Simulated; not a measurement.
# CrAgO2: a scan of the volume, part 3 of 3

This session on CrAgO2 sets out to follow energy and moments against volume.

DFT PBE+U, scalar-relativistic, plane waves, PAW. Earlier steps stand in the parts before.

### 5 V/V0 = 1.18, start: antiferromagnetic, doubled cell, propagation vector (1/2, 1/2, 1/2)

input.yaml reads:

```yaml
crystal:
  lattice:
    - [1.5771582484, -0.9105727392, 13.0399470769]
    - [-1.5771582484, -0.9105727392, 13.0399470769]
    - [0.0, -3.642290957, 13.0399470769]
  atoms:
    - { symbol: Cr, position: [0.5, 0.5, 0.75], spin: 3.0 }
    - { symbol: Ag, position: [0.0, 0.0, 0.0] }
    - { symbol: O, position: [0.1119, 0.1119, 0.94405] }
    - { symbol: O, position: [0.8881, 0.8881, 0.55595] }
    - { symbol: Cr, position: [0.5, 0.5, 0.25], spin: -3.0 }
    - { symbol: Ag, position: [0.0, 0.0, 0.5] }
    - { symbol: O, position: [0.1119, 0.1119, 0.44405] }
    - { symbol: O, position: [0.8881, 0.8881, 0.05595] }
basis:
  ecutwfc: 420
kpoints:
  mp_grid: { grid: [12, 12, 6] }
hamiltonian:
  xc: pbe
  hubbard: { sites: [{ species: Cr, l: d, u_eff: 3.7 }] }
scf:
  occupations: { method: gaussian, width: 0.02 }
output:
  forces: true
  stress: true
  eigenvalues: true
  populations: true
magnetization:
  spin_polarized: true
```

The run is started by

```sh
> dft run input.yaml --threads 1 --pin off --max-ram 2560MiB --backend cpu --events-out ev --progress --plain --runs-dir out
```

What it wrote:

```text
Warning: RAYON_NUM_THREADS=1 ignored (pool sized by the plan → 1); use --threads N
basis.fft_grid_basis auto: the FFT boxes are laid along the combinations [[1, 0, -1], [0, 1, -1], [1, 1, -1]] of the cell's own vectors, 3.154, 3.154 and 13.167 Å long. The dense box has 24×24×90 points. Along the cell's own vectors, as sized, it would have 90×90×96, 15.00 times as many. basis.fft_grid_basis: typed keeps the cell's own vectors: state it where this run's energies or levels are differenced outside the engine with another run's, or held beside a run that keeps those vectors.
Cr: projections on atomic orbitals take those of the free atom [Ne] 3s2 3p6 3d5 4s1, of charge +0.00 (hamiltonian.pseudopotentials.projection_atoms); the dataset's partial waves leave at most 7.0e-7 of an orbital's norm unspanned inside its sphere
Ag: projections on atomic orbitals take those of the free atom [Ar 3d10] 4s2 4p6 4d10 5s1, of charge +0.00 (hamiltonian.pseudopotentials.projection_atoms); the dataset's partial waves leave at most 1.2e-5 of an orbital's norm unspanned inside its sphere
O: projections on atomic orbitals take those of the free atom [He] 2s2 2p4, of charge +0.00 (hamiltonian.pseudopotentials.projection_atoms); the dataset's partial waves leave at most 1.9e-8 of an orbital's norm unspanned inside its sphere
Engine: dft, aarch64-unknown-linux-gnu
Pseudopotentials: kind: paw
Pseudopotential: Cr, paw, valence charge 14, recommended cutoff 420 eV (normal), Cr.paw
Pseudopotential: Ag, paw, valence charge 19, recommended cutoff 420 eV (normal), Ag.paw
Pseudopotential: O, paw, valence charge 6, recommended cutoff 420 eV (normal), O.paw
Functional definition: PBE
  parameter kappa = 0.804
  parameter beta = 0.06672455060314922
  exchange = pbe_x(kappa = kappa, mu = beta*pi^2/3)
  correlation = pbe_c(beta = beta)
Crystal: 8 atoms, lattice volume = 112.361 Å³
Basis set: ecut = 420 eV, 2185 PW (Γ), FFT grids on a1−a3, a2−a3, a1+a2−a3, exchange–correlation on 48×48×180 points (8 copies of the dense FFT grid, shifted against one another)
Bands: 58, of which v1, the nominal top of the filled ones, is band 45 counted from 1 (44 counted from 0)
Symmetry: 12 space group operations
Space group: R-3m (ITA 166), of the structure as read, at distance tolerance 4.8e-5 Å
Magnetic group: BNS 166.102 (UNI 1332), of the structure as read, at distance tolerance 4.8e-5 Å
k-points: 98 of 864
Non-local potential: Cr, projectors of the file, l = 0: 3, l = 1: 2, l = 2: 3, l = 3: 1
Non-local potential: Ag, projectors of the file, l = 0: 3, l = 1: 2, l = 2: 2, l = 3: 1
Non-local potential: O, projectors of the file, l = 0: 2, l = 1: 2, l = 2: 1
PAW form: soft (Blöchl's): semilocal exchange-correlation on the pseudo side does not see the compensation charge
PAW one-centre angular grid: Cr, 590 points (default); XC on 64 Gauss nodes
PAW one-centre angular grid: Ag, 590 points (default); XC on 64 Gauss nodes
PAW one-centre angular grid: O, 110 points (default); XC on 64 Gauss nodes
Initial density: superposition of atomic densities (chi_scale 0.1, normalization cell, long waves kept (reshape's long-wave potential 0.62 eV rms))
Starting moments: Σ|m| = 6 μB on 2 of 8 sites
Starting magnetic order: antiferromagnet; a translation exchanges its spin sublattices: spin-degenerate at every k-point
Initial wavefunctions: pseudopotential atomic-orbital guess
Functional: x = pbe(κ = 0.804, μ = 0.2195149727645171), c = pbe(β = 0.06672455060314922)
SCF iter   1: F=—  HF=-24200.270704 eV  |F-HF|=—  |Δ(HF+E_count)|=         —  Δρ=4.25e-2 (↑4.25e-2 ↓4.25e-2)  dr2=7.32e0  dr2_m=6.37e-1  M=0.000 μB ∫|m|=7.067 μB  β_m=1.00  ethr=3.10e-3  ⟨swp⟩=4.6  Hψ=16939  notcnv=0  defer=158
preconditioner: auto → Resta (q_TF=auto, 2.629 Å⁻¹)  ε∞=7.7  [insulator: Δε(μ)=0.115 eV  Ē_g=10.298 eV  σ=0.020 eV  W_gap=1.00  n_scr=40 (ndim 8)  ℏωp=26.7 eV  f_vac=0.004  D(μ)=0.00/eV (n_scr^D=0)  ε∞_Penn≈7.7]
spin=Collinear: Resta preconditioning applied to the charge; magnetization (m = ρ↑ − ρ↓) channel mixes plain (no charge-response kernel on spin).
SCF iter   2: F=—  HF=-24201.212220 eV  |F-HF|=—  |Δ(HF+E_count)|=   9.42e-1  Δρ=1.96e-2 (↑1.96e-2 ↓1.96e-2)  dr2=1.89e0  dr2_m=3.62e-2  M=0.000 μB ∫|m|=7.363 μB  β_m=1.00  ethr=3.10e-3  ⟨swp⟩=2.4  Hψ=10158  notcnv=0  defer=752
SCF iter   3: F=—  HF=-24201.639307 eV  |F-HF|=—  |Δ(HF+E_count)|=   4.27e-1  Δρ=9.49e-3 (↑9.49e-3 ↓9.49e-3)  dr2=3.98e-1  dr2_m=4.50e-3  M=0.000 μB ∫|m|=7.361 μB  β_m=1.00  ethr=2.11e-3  ⟨swp⟩=2.0  Hψ=7229  notcnv=0  defer=611
SCF iter   4: F=—  HF=-24201.923197 eV  |F-HF|=—  |Δ(HF+E_count)|=   2.84e-1  Δρ=5.57e-3 (↑5.57e-3 ↓5.57e-3)  dr2=9.94e-2  dr2_m=2.74e-3  M=0.000 μB ∫|m|=7.384 μB  β_m=1.00  ethr=4.42e-4  ⟨swp⟩=3.1  Hψ=11228  notcnv=0  defer=508
SCF iter   5: F=—  HF=-24202.105368 eV  |F-HF|=—  |Δ(HF+E_count)|=   1.82e-1  Δρ=2.79e-3 (↑2.79e-3 ↓2.79e-3)  dr2=2.12e-2  dr2_m=4.18e-3  M=0.000 μB ∫|m|=7.248 μB  β_m=0.30  ethr=1.10e-4  ⟨swp⟩=2.5  Hψ=8139  notcnv=0  defer=513
SCF iter   6: F=—  HF=-24202.215528 eV  |F-HF|=—  |Δ(HF+E_count)|=   1.10e-1  Δρ=2.67e-3 (↑2.67e-3 ↓2.67e-3)  dr2=1.10e-2  dr2_m=5.15e-3  M=0.000 μB ∫|m|=7.188 μB  β_m=0.30  ethr=2.36e-5  ⟨swp⟩=2.6  Hψ=8438  notcnv=0  defer=513
SCF iter   7: F=—  HF=-24202.279066 eV  |F-HF|=—  |Δ(HF+E_count)|=   6.35e-2  Δρ=2.16e-3 (↑2.16e-3 ↓2.16e-3)  dr2=1.12e-2  dr2_m=2.35e-3  M=0.000 μB ∫|m|=7.171 μB  β_m=1.00  ethr=1.22e-5  ⟨swp⟩=2.2  Hψ=10958  notcnv=0  defer=513
SCF iter   8: F=—  HF=-24202.311171 eV  |F-HF|=—  |Δ(HF+E_count)|=   3.21e-2  Δρ=1.12e-3 (↑1.12e-3 ↓1.12e-3)  dr2=1.65e-4  dr2_m=1.19e-3  M=0.000 μB ∫|m|=7.092 μB  β_m=0.30  ethr=1.22e-5  ⟨swp⟩=2.1  Hψ=6632  notcnv=0  defer=505
SCF iter   9: F=—  HF=-24202.329920 eV  |F-HF|=—  |Δ(HF+E_count)|=   1.87e-2  Δρ=1.57e-3 (↑1.57e-3 ↓1.57e-3)  dr2=2.07e-3  dr2_m=2.10e-3  M=0.000 μB ∫|m|=7.048 μB  β_m=0.30  ethr=1.84e-7  ⟨swp⟩=2.0  Hψ=9400  notcnv=0  defer=505
SCF iter  10: F=—  HF=-24202.340764 eV  |F-HF|=—  |Δ(HF+E_count)|=   1.08e-2  Δρ=1.39e-3 (↑1.39e-3 ↓1.39e-3)  dr2=4.17e-4  dr2_m=1.92e-3  M=0.000 μB ∫|m|=7.020 μB  β_m=0.30  ethr=1.84e-7  ⟨swp⟩=2.0  Hψ=9531  notcnv=0  defer=505
SCF iter  11: F=—  HF=-24202.347336 eV  |F-HF|=—  |Δ(HF+E_count)|=   6.57e-3  Δρ=1.43e-3 (↑1.43e-3 ↓1.43e-3)  dr2=9.51e-4  dr2_m=1.95e-3  M=0.000 μB ∫|m|=6.991 μB  β_m=0.30  ethr=1.84e-7  ⟨swp⟩=2.0  Hψ=7837  notcnv=0  defer=505
SCF iter  12: F=—  HF=-24202.351464 eV  |F-HF|=—  |Δ(HF+E_count)|=   4.13e-3  Δρ=1.19e-3 (↑1.19e-3 ↓1.19e-3)  dr2=1.85e-3  dr2_m=1.06e-3  M=0.000 μB ∫|m|=6.979 μB  β_m=0.30  ethr=1.84e-7  ⟨swp⟩=2.6  Hψ=10248  notcnv=0  defer=505
SCF iter  13: F=—  HF=-24202.353462 eV  |F-HF|=—  |Δ(HF+E_count)|=   2.00e-3  Δρ=1.17e-3 (↑1.17e-3 ↓1.17e-3)  dr2=1.93e-4  dr2_m=1.39e-3  M=0.000 μB ∫|m|=6.951 μB  β_m=0.30  ethr=1.84e-7  ⟨swp⟩=2.0  Hψ=10259  notcnv=0  defer=500
Mixer restart at iter 13: flushing history
spin-set hold released at iteration 13 (site moments contracting): the magnetisation degrees of freedom join the quasi-Newton model from the next iteration; the mixer history was flushed
SCF iter  14: F=—  HF=-24202.355101 eV  |F-HF|=—  |Δ(HF+E_count)|=   1.64e-3  Δρ=1.06e-3 (↑1.06e-3 ↓1.06e-3)  dr2=1.87e-4  dr2_m=1.14e-3  M=0.000 μB ∫|m|=6.934 μB  β_m=0.43  ethr=1.84e-7  ⟨swp⟩=2.2  Hψ=8085  notcnv=0  defer=485
SCF iter  15: F=—  HF=-24202.357968 eV  |F-HF|=—  |Δ(HF+E_count)|=   2.87e-3  Δρ=5.01e-4 (↑5.01e-4 ↓5.01e-4)  dr2=1.79e-5  dr2_m=2.55e-4  M=0.000 μB ∫|m|=6.876 μB  β_m=0.75  ethr=1.84e-7  ⟨swp⟩=2.1  Hψ=10176  notcnv=0  defer=485
SCF iter  16: F=—  HF=-24202.358352 eV  |F-HF|=—  |Δ(HF+E_count)|=   3.83e-4  Δρ=1.98e-4 (↑1.98e-4 ↓1.98e-4)  dr2=7.50e-5  dr2_m=2.16e-5  M=0.000 μB ∫|m|=6.843 μB  β_m=0.66  ethr=1.99e-8  ⟨swp⟩=2.9  Hψ=10487  notcnv=0  defer=485
SCF iter  17: F=—  HF=-24202.358348 eV  |F-HF|=—  |Δ(HF+E_count)|=   3.14e-6  Δρ=7.25e-5 (↑7.25e-5 ↓7.25e-5)  dr2=2.08e-5  dr2_m=9.87e-7  M=0.000 μB ∫|m|=6.839 μB  β_m=0.66  ethr=1.99e-8  ⟨swp⟩=2.0  Hψ=9413  notcnv=0  defer=485
SCF iter  18: F=—  HF=-24202.358347 eV  |F-HF|=—  |Δ(HF+E_count)|=   1.70e-6  Δρ=2.43e-5 (↑2.43e-5 ↓2.43e-5)  dr2=2.44e-6  dr2_m=1.81e-7  M=0.000 μB ∫|m|=6.838 μB  β_m=0.75  ethr=1.99e-8  ⟨swp⟩=2.0  Hψ=5999  notcnv=0  defer=485
SCF iter  19: F=-24202.358346 eV  HF=-24202.358347 eV  |F-HF|=3.70e-8  |Δ(HF+E_count)|=   2.41e-7  Δρ=5.52e-6 (↑5.52e-6 ↓5.52e-6)  dr2=5.86e-8  dr2_m=1.29e-8  M=0.000 μB ∫|m|=6.838 μB  ethr=1.11e-10  ⟨swp⟩=9.9  Hψ=24717  notcnv=0
SCF 1 converged in 19 iterations: F = -24202.358346 eV  dr2 = 5.86e-8
SCF converged after 19 iterations
Magnetization: 0.0000 μB (45.0000 up, 45.0000 down)
Absolute magnetization: 6.8404 μB (∫|ρ↑−ρ↓|, with the PAW one-centre terms)
Spin contamination: 3.1237 ħ² per cell (⟨S²⟩ above its minimum at these occupations)
Per-site moments (μB) at R_I (Å): [(2.6681754231695454, 0.8715479878271242), (-2.7103340689965907e-16, 0.9028614857037863), (0.10133998459751992, 0.8715479878271248), (0.1013399845975189, 0.8715479878271242), (-2.6681754231695454, 0.8715479878271242), (2.919815720196983e-16, 0.9028614857037867), (-0.10133998459752008, 0.8715479878271242), (-0.1013399845975191, 0.8715479878271245)]
Free energy (F): -24202.358346 eV
Harris-Foulkes:  -24202.358347 eV  (|F-HF|=3.70e-8)
Internal energy: -24202.358346 eV  (E = F + TS)
E sigma→0 (E₀):  -24202.358346 eV
Fermi energy:    9.834843 eV
--- Per-component energies (eV) ---
  E_band       = -1248.218822
  E_kinetic    = 2414.101561
  E_local      = -10059.908258  (includes V_loc(G=0)·N_el)
  E_nonlocal   = 514.157632
  E_hartree    = 4260.787856
  E_xc         = -933.547213
  E_vxc        = -1187.961594  (∫ρ·V_xc dr)
  E_hubbard    = 3.650650  (on-site DFT+U / exact-exchange correction)
  E_vhub       = -8.380126  (the Hubbard potential's part of the band-sum identity)
  E_paw        = -10826.213689  (= ΣΔE_a)
  E_vpaw       = -1441.804355  (= ΣTr[D̂ρ^β])
  E_aug_tail   = 0.010875  (compensation charges beyond the density's cutoff)
  E_ewald      = -9575.397761
  E_smearing   = -0.000000  (= −TS)
  E_closure    = 0.000000  (closes the sum)
  Σ components = -24202.358346   (vs F -24202.358346, Δ=0.00e0)
--- Forces (eV/Å), atoms counted from 1 ---
  atom   1  Cr     0.00000000     0.00000000    -0.00000000
  atom   2  Ag     0.00000000    -0.00000000    -0.00000000
  atom   3  O      0.00000000     0.00000000     0.83667862
  atom   4  O      0.00000000    -0.00000000    -0.83667862
  atom   5  Cr     0.00000000     0.00000000     0.00000000
  atom   6  Ag    -0.00000000     0.00000000     0.00000000
  atom   7  O      0.00000000     0.00000000     0.83667862
  atom   8  O      0.00000000    -0.00000000    -0.83667862
  max |Σ_I F_I| component: 2.22e-16 eV/Å
--- Stress (GPa, compression-positive) ---
      -12.117765       0.000000       0.000000
        0.000000     -12.117765      -0.000000
        0.000000      -0.000000     -17.915138
  P = ⅓ Tr σ = -14.0502 GPa (-140.502 kbar)
--- Band table (eV; the first three rows and the last of 196) ---
  k-point 0 ↑: bands = ["-81.2374", "-81.2373", "-63.5064", "-60.3005", "-44.7323", "-44.7323", "-44.7059", "-44.7059", "-44.7059", "-44.7059", "-34.7942", "-34.7675", "-34.7675", "-31.6532", "-31.6532", "-31.5859", "-8.5579", "-8.4585", "-7.6234", "-7.4385", "3.1758", "4.5161", "5.1046", "5.2346", "5.2346", "5.3160", "5.4964", "6.1555", "6.1555", "6.2409", "6.2409", "6.2411", "6.2411", "6.5624", "6.5624", "6.9608", "6.9608", "7.0919", "7.4031", "7.4031", "7.9707", "8.0770", "8.0770", "8.5147", "8.5147", "10.7131", "12.0542", "12.3613", "12.3613", "13.3549", "13.3549", "13.7303", "14.1138", "14.2377", "14.2377", "15.5744", "17.0985", "18.0825"]
  k-point 1 ↑: bands = ["-81.2366", "-81.2363", "-63.5026", "-60.2997", "-44.7311", "-44.7311", "-44.7164", "-44.7164", "-44.7086", "-44.7086", "-34.7910", "-34.7889", "-34.7724", "-31.6779", "-31.6588", "-31.5809", "-8.3800", "-8.2684", "-7.5993", "-7.4287", "3.4721", "4.5192", "4.7109", "5.1488", "5.4848", "5.5648", "5.6707", "5.9764", "6.1051", "6.1769", "6.1820", "6.3914", "6.4738", "6.4811", "6.5194", "6.8270", "6.9029", "7.0146", "7.2618", "7.5460", "7.6269", "7.8078", "7.9670", "8.4064", "8.5672", "11.0458", "11.5189", "12.3013", "12.3371", "13.2599", "13.6363", "13.9241", "14.0329", "14.1427", "15.1699", "16.4912", "17.7614", "19.1140"]
  k-point 2 ↑: bands = ["-81.2350", "-81.2348", "-63.4984", "-60.2946", "-44.7375", "-44.7373", "-44.7289", "-44.7288", "-44.7141", "-44.7141", "-34.8308", "-34.7839", "-34.7821", "-31.7279", "-31.6699", "-31.5718", "-7.9857", "-7.8505", "-7.5840", "-7.4332", "3.7145", "4.2601", "4.7372", "4.9193", "5.2302", "5.5584", "5.6404", "5.7030", "5.8797", "6.0149", "6.0558", "6.4313", "6.4386", "6.5989", "6.9934", "6.9984", "7.0044", "7.2322", "7.2622", "7.6489", "7.7076", "7.9825", "8.2330", "8.2756", "8.3061", "10.9364", "11.6495", "12.2828", "12.5270", "13.1605", "13.9314", "14.0235", "14.0426", "14.2000", "17.2852", "17.5816", "18.2647", "18.3153"]
  k-point 97 ↓: bands = ["-81.2379", "-81.2367", "-63.5064", "-60.3005", "-44.7324", "-44.7322", "-44.7059", "-44.7059", "-44.7059", "-44.7059", "-34.7942", "-34.7675", "-34.7675", "-31.6532", "-31.6532", "-31.5859", "-8.5430", "-8.4771", "-7.6059", "-7.4524", "3.2476", "4.1869", "5.2265", "5.2366", "5.2366", "5.3307", "6.0753", "6.1214", "6.1214", "6.2390", "6.2390", "6.2412", "6.2412", "6.4305", "6.6406", "6.6406", "6.9835", "6.9835", "7.2687", "7.2687", "8.1489", "8.2508", "8.2508", "8.4075", "8.4075", "11.2937", "11.3058", "12.3628", "12.3628", "13.3549", "13.3549", "13.7647", "14.2374", "14.2374", "14.7247", "15.0128", "17.5852", "17.6173"]
Occupation matrices written to <dir>
--- Löwdin populations: 8 sites ---
  site symbol       q [e]    m [muB]
     0     Cr     12.6528     3.1116
     1     Ag     18.4683    -0.0000
     2      O      6.8374     0.1072
     3      O      6.8374     0.1072
     4     Cr     12.6528    -3.1116
     5     Ag     18.4683    -0.0000
     6      O      6.8374    -0.1072
     7      O      6.8374    -0.1072
  spilling = 0.004536 (of n_electrons = 90.000000)
```

Run time: 87 s. Hardware: 1 thread of Arm Neoverse V2, shared host; peak memory 1.3 GiB.

Result: -3025.2948 eV/atom at zero smearing, pressure -14.05 GPa, largest force 0.837 eV/Å and a gap of 1.76 eV on the mesh. Site moments in spheres: Cr +2.67, O +0.10 (×2), Cr -2.67, O -0.10 (×2) μB; cell moment 0.00 μB.

### 6 The sweep of the volume side by side

The cell is scaled evenly at fixed fractional positions; V0 is the volume of the base cell. Start: antiferromagnetic, doubled cell, propagation vector (1/2, 1/2, 1/2). Site moments are spin moments in atom-centred spheres that scale with the neighbour distance.

| V/V0 | energy above the lowest (meV/atom) | pressure (GPa) | cell moment (μB) | site moments (μB) |
| --- | --- | --- | --- | --- |
| 1.04 | 0.00 | 0.3 | 0.00 | Cr +2.53, O +0.06 (×2), Cr -2.53 |
| 1.10 | 16.5 | -7.3 | 0.00 | Cr +2.59, O +0.08 (×2), Cr -2.59 |
| 1.18 | 81.3 | -14.1 | 0.00 | Cr +2.67, O +0.10 (×2), Cr -2.67 |

### 7 Summary of results

The summary covers parts 1 to 3.

| quantity | value |
| --- | --- |
| lowest point, start “antiferromagnetic, doubled cell, propagation vector (1/2, 1/2, 1/2)” | V/V0 = 1.04 |

In words: The pressure passes through zero near V/V0 = 1.042, about 12.40 Å³/atom. The largest site moment goes from 2.53 μB at the smallest volume to 2.67 μB at the largest, growing as the bands narrow. The magnetic state reached may not be the lowest one.
